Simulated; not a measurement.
# The series with 57 electrons, Au²²⁺ to Fl⁵⁷⁺

What does a rising nuclear charge do to the levels of a fixed set of electrons? The series is run ion by ion, all in [Kr] 4d10 4f11.

Program: a radial shooting solver on a logarithmic mesh, Libxc functionals. Level of theory: Dirac Kohn-Sham, PBE, spin-unpolarised, spherical densities, finite nucleus; open shells are shared between the two j in proportion to 2j + 1. These are calculated values, not measurements, unless marked.

## (1) The atom as given

| Quantity | Value |
| --- | --- |
| electrons | 57 |
| ions | Au²²⁺, Po²⁷⁺, Ac³²⁺, Pu³⁷⁺, Es⁴²⁺, Rf⁴⁷⁺, Mt⁵²⁺, Fl⁵⁷⁺ |
| configuration | [Kr] 4d10 4f11 |

The outer shells:

[Kr] 4d10 4f11
```
[Kr] core
4d [↑↓][↑↓][↑↓][↑↓][↑↓]
4f [↑↓][↑↓][↑↓][↑↓][↑ ][↑ ][↑ ]
```

In the logs a row gives level, spin channel, occupation and eigenvalue; Etot, Ekin, Encl (electron-nucleus), Eh (Hartree) and Exc are energies, all in hartree; err is the last residual, it the number of iterations.

## (2) Au²²⁺

Settings of this run:

```text
Z 79
configuration [Kr] 4d10 4f11
relativity Dirac
functional pbe,pbe
spin unpolarised
j_filling average
nucleus finite rms 5.4371 fm
c 137.035999084
```

What it wrote:

```text
1s1/2   1   2.0000       -2984.58713065
2s1/2   1   2.0000        -544.29014863
2p1/2   1   2.0000        -523.04178118
2p3/2   1   4.0000        -455.55886127
3s1/2   1   2.0000        -144.97343337
3p1/2   1   2.0000        -135.38942299
3p3/2   1   4.0000        -120.46227238
3d3/2   1   4.0000        -104.50892451
3d5/2   1   6.0000        -101.29710674
4s1/2   1   2.0000         -47.63398769
4p1/2   1   2.0000         -43.51366742
4p3/2   1   4.0000         -39.78006658
4d3/2   1   4.0000         -33.00427807
4d5/2   1   6.0000         -32.28430412
4f5/2   1   4.7143         -23.56146447
4f7/2   1   6.2857         -23.39162554
Etot -18844.433505433088
Ekin 21655.916133397106
Encl -46187.710002527434
Eh 6030.293408742331
Exc -342.933045045089
err 5.504453109853053e-09
it 14
```

4f7/2 is the highest filled level (-636.52 eV).

From the orbitals of this run (lengths in bohr):

```
level  occupation  energy (eV)     <r>  outermost maximum (interpolated)  90 % within  nodes
3d5/2           6      -2756.4  0.1693                             0.139        0.262      0
4s1/2           2      -1296.2  0.4012                             0.381        0.574      3
4p1/2           2      -1184.1  0.4022                             0.378        0.582      2
4p3/2           4      -1082.5  0.4332                             0.408        0.625      2
4d3/2           4      -898.09  0.4355                             0.399        0.644      1
4d5/2           6      -878.50  0.4449                             0.408        0.658      1
4f5/2     4.71429      -641.14  0.4429                             0.358        0.686      0
4f7/2     6.28571      -636.52  0.4473                             0.362        0.693      0
```

Radial density 4πr²ρ:

```
r (bohr)  4πr²ρ (e/bohr)
0.000637           5.357
0.000920           9.381
 0.00134           16.26
 0.00194           27.02
 0.00280           43.04
 0.00407           65.04
 0.00589           89.29
 0.00850           108.8
  0.0124           114.0
  0.0179           104.8
  0.0259           103.2
  0.0377           129.1
  0.0544           146.3
  0.0786           121.8
   0.115           124.1
   0.165           129.5
   0.239           77.86
   0.348           83.02
   0.503           60.02
   0.727           13.28
    1.06          0.7352
```

## (3) Po²⁷⁺

Settings of this run:

```text
Z 84
configuration [Kr] 4d10 4f11
relativity Dirac
functional pbe,pbe
spin unpolarised
j_filling average
nucleus finite rms 5.5628 fm
c 137.035999084
```

What it wrote:

```text
1s1/2   1   2.0000       -3448.98080609
2s1/2   1   2.0000        -646.19070195
2p1/2   1   2.0000        -622.66559748
2p3/2   1   4.0000        -532.34766741
3s1/2   1   2.0000        -178.73988713
3p1/2   1   2.0000        -168.04054754
3p3/2   1   4.0000        -147.67503095
3d3/2   1   4.0000        -130.12098510
3d5/2   1   6.0000        -125.81256698
4s1/2   1   2.0000         -62.58401398
4p1/2   1   2.0000         -57.87030350
4p3/2   1   4.0000         -52.56071109
4d3/2   1   4.0000         -44.87114227
4d5/2   1   6.0000         -43.84363554
4f5/2   1   4.7143         -33.88933083
4f7/2   1   6.2857         -33.62658773
Etot -21909.08861448084
Ekin 25750.32160622694
Encl -53918.707423341984
Eh 6635.346362294722
Exc -376.04915966051453
err 4.071971898592509e-09
it 14
```

Highest occupied level: 4f7/2 at -915.03 eV.

## (4) Ac³²⁺

Settings of this run:

```text
Z 89
configuration [Kr] 4d10 4f11
relativity Dirac
functional pbe,pbe
spin unpolarised
j_filling average
nucleus finite rms 5.6697 fm
c 137.035999084
```

What it wrote:

```text
1s1/2   1   2.0000       -3961.52494085
2s1/2   1   2.0000        -761.29647721
2p1/2   1   2.0000        -735.36085312
2p3/2   1   4.0000        -615.84205391
3s1/2   1   2.0000        -217.31474106
3p1/2   1   2.0000        -205.43468516
3p3/2   1   4.0000        -178.01480027
3d3/2   1   4.0000        -158.81517590
3d5/2   1   6.0000        -153.14356040
4s1/2   1   2.0000         -79.83845950
4p1/2   1   2.0000         -74.49569203
4p3/2   1   4.0000         -67.08362354
4d3/2   1   4.0000         -58.45925603
4d5/2   1   6.0000         -57.03354823
4f5/2   1   4.7143         -45.85802081
4f7/2   1   6.2857         -45.47147207
Etot -25269.528545563684
Ekin 30471.381035747076
Encl -62579.874161542095
Eh 7249.368735935894
Exc -410.40415570455633
err 3.721227164296505e-09
it 14
```

The top filled level is 4f7/2, -1237.3 eV.

## (5) Pu³⁷⁺

Settings of this run:

```text
Z 94
configuration [Kr] 4d10 4f11
relativity Dirac
functional pbe,pbe
spin unpolarised
j_filling average
nucleus finite rms 5.8948 fm
c 137.035999084
```

What it wrote:

```text
1s1/2   1   2.0000       -4527.16925680
2s1/2   1   2.0000        -891.21433087
2p1/2   1   2.0000        -862.81630610
2p3/2   1   4.0000        -706.08539548
3s1/2   1   2.0000        -261.13319156
3p1/2   1   2.0000        -248.02339057
3p3/2   1   4.0000        -211.50017122
3d3/2   1   4.0000        -190.60914255
3d5/2   1   6.0000        -183.26474797
4s1/2   1   2.0000         -99.54025595
4p1/2   1   2.0000         -93.53688022
4p3/2   1   4.0000         -83.35056265
4d3/2   1   4.0000         -73.77112528
4d5/2   1   6.0000         -71.84000765
4f5/2   1   4.7143         -59.44936642
4f7/2   1   6.2857         -58.90219000
Etot -28947.491827497986
Ekin 35942.42307652486
Encl -72319.08383378151
Eh 7875.476203583003
Exc -446.3072738243406
err 3.4498790503485075e-09
it 14
```

Highest occupied level: 4f7/2 at -1602.8 eV.

## (6) Es⁴²⁺

Settings of this run:

```text
Z 99
configuration [Kr] 4d10 4f11
relativity Dirac
functional pbe,pbe
spin unpolarised
j_filling average
nucleus finite rms 5.8505 fm
c 137.035999084
```

What it wrote:

```text
1s1/2   1   2.0000       -5153.24478917
2s1/2   1   2.0000       -1038.19238852
2p1/2   1   2.0000       -1007.24940955
2p3/2   1   4.0000        -803.12232417
3s1/2   1   2.0000        -310.80559354
3p1/2   1   2.0000        -296.40639167
3p3/2   1   4.0000        -248.16044410
3d3/2   1   4.0000        -225.53071695
3d5/2   1   6.0000        -216.15717621
4s1/2   1   2.0000        -121.89606504
4p1/2   1   2.0000        -115.19637506
4p3/2   1   4.0000        -101.37348479
4d3/2   1   4.0000         -90.81851425
4d5/2   1   6.0000         -88.25646039
4f5/2   1   4.7143         -74.65390122
4f7/2   1   6.2857         -73.90288165
Etot -32973.25133430303
Ekin 42354.73768430398
Encl -83360.81486319497
Eh 8517.018954265159
Exc -484.1931096771914
err 3.150742839350785e-09
it 14
```

4f7/2 is the highest filled level (-2011.0 eV).

## (7) Rf⁴⁷⁺

Settings of this run:

```text
Z 104
configuration [Kr] 4d10 4f11
relativity Dirac
functional pbe,pbe
spin unpolarised
j_filling average
nucleus finite rms 5.9532 fm
c 137.035999084
```

What it wrote:

```text
1s1/2   1   2.0000       -5847.03161095
2s1/2   1   2.0000       -1204.77743825
2p1/2   1   2.0000       -1171.58144590
2p3/2   1   4.0000        -907.00940670
3s1/2   1   2.0000        -367.03473369
3p1/2   1   2.0000        -351.37126577
3p3/2   1   4.0000        -288.03559270
3d3/2   1   4.0000        -263.61778389
3d5/2   1   6.0000        -251.80766248
4s1/2   1   2.0000        -147.15078786
4p1/2   1   2.0000        -139.74224930
4p3/2   1   4.0000        -121.17161857
4d3/2   1   4.0000        -109.61988575
4d5/2   1   6.0000        -106.28111180
4f5/2   1   4.7143         -91.46767519
4f7/2   1   6.2857         -90.46271328
Etot -37380.17758877535
Ekin 49930.6457076286
Encl -95963.75588615914
Eh 9177.481907814408
Exc -524.5493180592198
err 3.5331773615249433e-09
it 14
```

Highest occupied level: 4f7/2 at -2461.6 eV.

## (8) Mt⁵²⁺

Settings of this run:

```text
Z 109
configuration [Kr] 4d10 4f11
relativity Dirac
functional pbe,pbe
spin unpolarised
j_filling average
nucleus finite rms 6.0196 fm
c 137.035999084
```

What it wrote:

```text
1s1/2   1   2.0000       -6619.51080905
2s1/2   1   2.0000       -1394.58476259
2p1/2   1   2.0000       -1359.82191964
2p3/2   1   4.0000       -1017.79213812
3s1/2   1   2.0000        -430.80055856
3p1/2   1   2.0000        -413.98685615
3p3/2   1   4.0000        -331.16812659
3d3/2   1   4.0000        -304.91073005
3d5/2   1   6.0000        -290.20162330
4s1/2   1   2.0000        -175.64115714
4p1/2   1   2.0000        -167.53614127
4p3/2   1   4.0000        -142.76790771
4d3/2   1   4.0000        -130.19735949
4d5/2   1   6.0000        -125.91393615
4f5/2   1   4.7143        -109.88943803
4f7/2   1   6.2857        -108.57311934
Etot -42215.86153060121
Ekin 59021.498332106916
Encl -110530.6383069004
Eh 9861.396197728689
Exc -568.1177535364172
err 3.172080812663775e-09
it 14
```

The top filled level is 4f7/2, -2954.4 eV.

## (9) Fl⁵⁷⁺

Settings of this run:

```text
Z 114
configuration [Kr] 4d10 4f11
relativity Dirac
functional pbe,pbe
spin unpolarised
j_filling average
nucleus finite rms 6.1036 fm
c 137.035999084
```

What it wrote:

```text
1s1/2   1   2.0000       -7483.80927007
2s1/2   1   2.0000       -1612.16655713
2p1/2   1   2.0000       -1577.58210176
2p3/2   1   4.0000       -1135.51323549
3s1/2   1   2.0000        -503.32803220
3p1/2   1   2.0000        -485.72195977
3p3/2   1   4.0000        -377.60469317
3d3/2   1   4.0000        -349.45393196
3d5/2   1   6.0000        -331.32429589
4s1/2   1   2.0000        -207.78728937
4p1/2   1   2.0000        -199.06959594
4p3/2   1   4.0000        -166.18882606
4d3/2   1   4.0000        -152.57656836
4d5/2   1   6.0000        -147.15639437
4f5/2   1   4.7143        -129.92011321
4f7/2   1   6.2857        -128.22728317
Etot -47540.0988150921
Ekin 70105.98947744323
Encl -127604.59544437536
Eh 10574.400201230004
Exc -615.8930493899768
err 2.899711324512194e-09
it 14
```

4f7/2 is the highest filled level (-3489.2 eV).

## (10) What came out

```
  ion  E (hartree)  ε(4p3/2) (eV)  ε(4d3/2) (eV)  ε(4d5/2) (eV)  ε(4f5/2) (eV)  ε(4f7/2) (eV)  <r>(4f7/2) (bohr)
Au²²⁺  -18844.4335        -1082.5        -898.09        -878.50        -641.14        -636.52             0.4473
Po²⁷⁺  -21909.0886        -1430.2        -1221.0        -1193.0        -922.18        -915.03             0.3922
Ac³²⁺  -25269.5285        -1825.4        -1590.8        -1552.0        -1247.9        -1237.3             0.3503
Pu³⁷⁺  -28947.4918        -2268.1        -2007.4        -1954.9        -1617.7        -1602.8             0.3171
Es⁴²⁺  -32973.2513        -2758.5        -2471.3        -2401.6        -2031.4        -2011.0             0.2900
Rf⁴⁷⁺  -37380.1776        -3297.2        -2982.9        -2892.1        -2489.0        -2461.6             0.2674
Mt⁵²⁺  -42215.8615        -3884.9        -3542.9        -3426.3        -2990.2        -2954.4             0.2483
Fl⁵⁷⁺  -47540.0988        -4522.2        -4151.8        -4004.3        -3535.3        -3489.2             0.2318
```

What this shows: From Au²²⁺ to Fl⁵⁷⁺ the 4f7/2 level deepens by a factor 5.48 and shrinks by a factor 1.93. The order of these tabulated levels, which need not hold every outer shell, does not change along the series. The configuration is held, so it need not be the ground state of every ion.

Cost: 8 timed runs behind this took 0.15 to 0.16 s of wall time each (median 0.16 s), on one thread (processor not recorded).
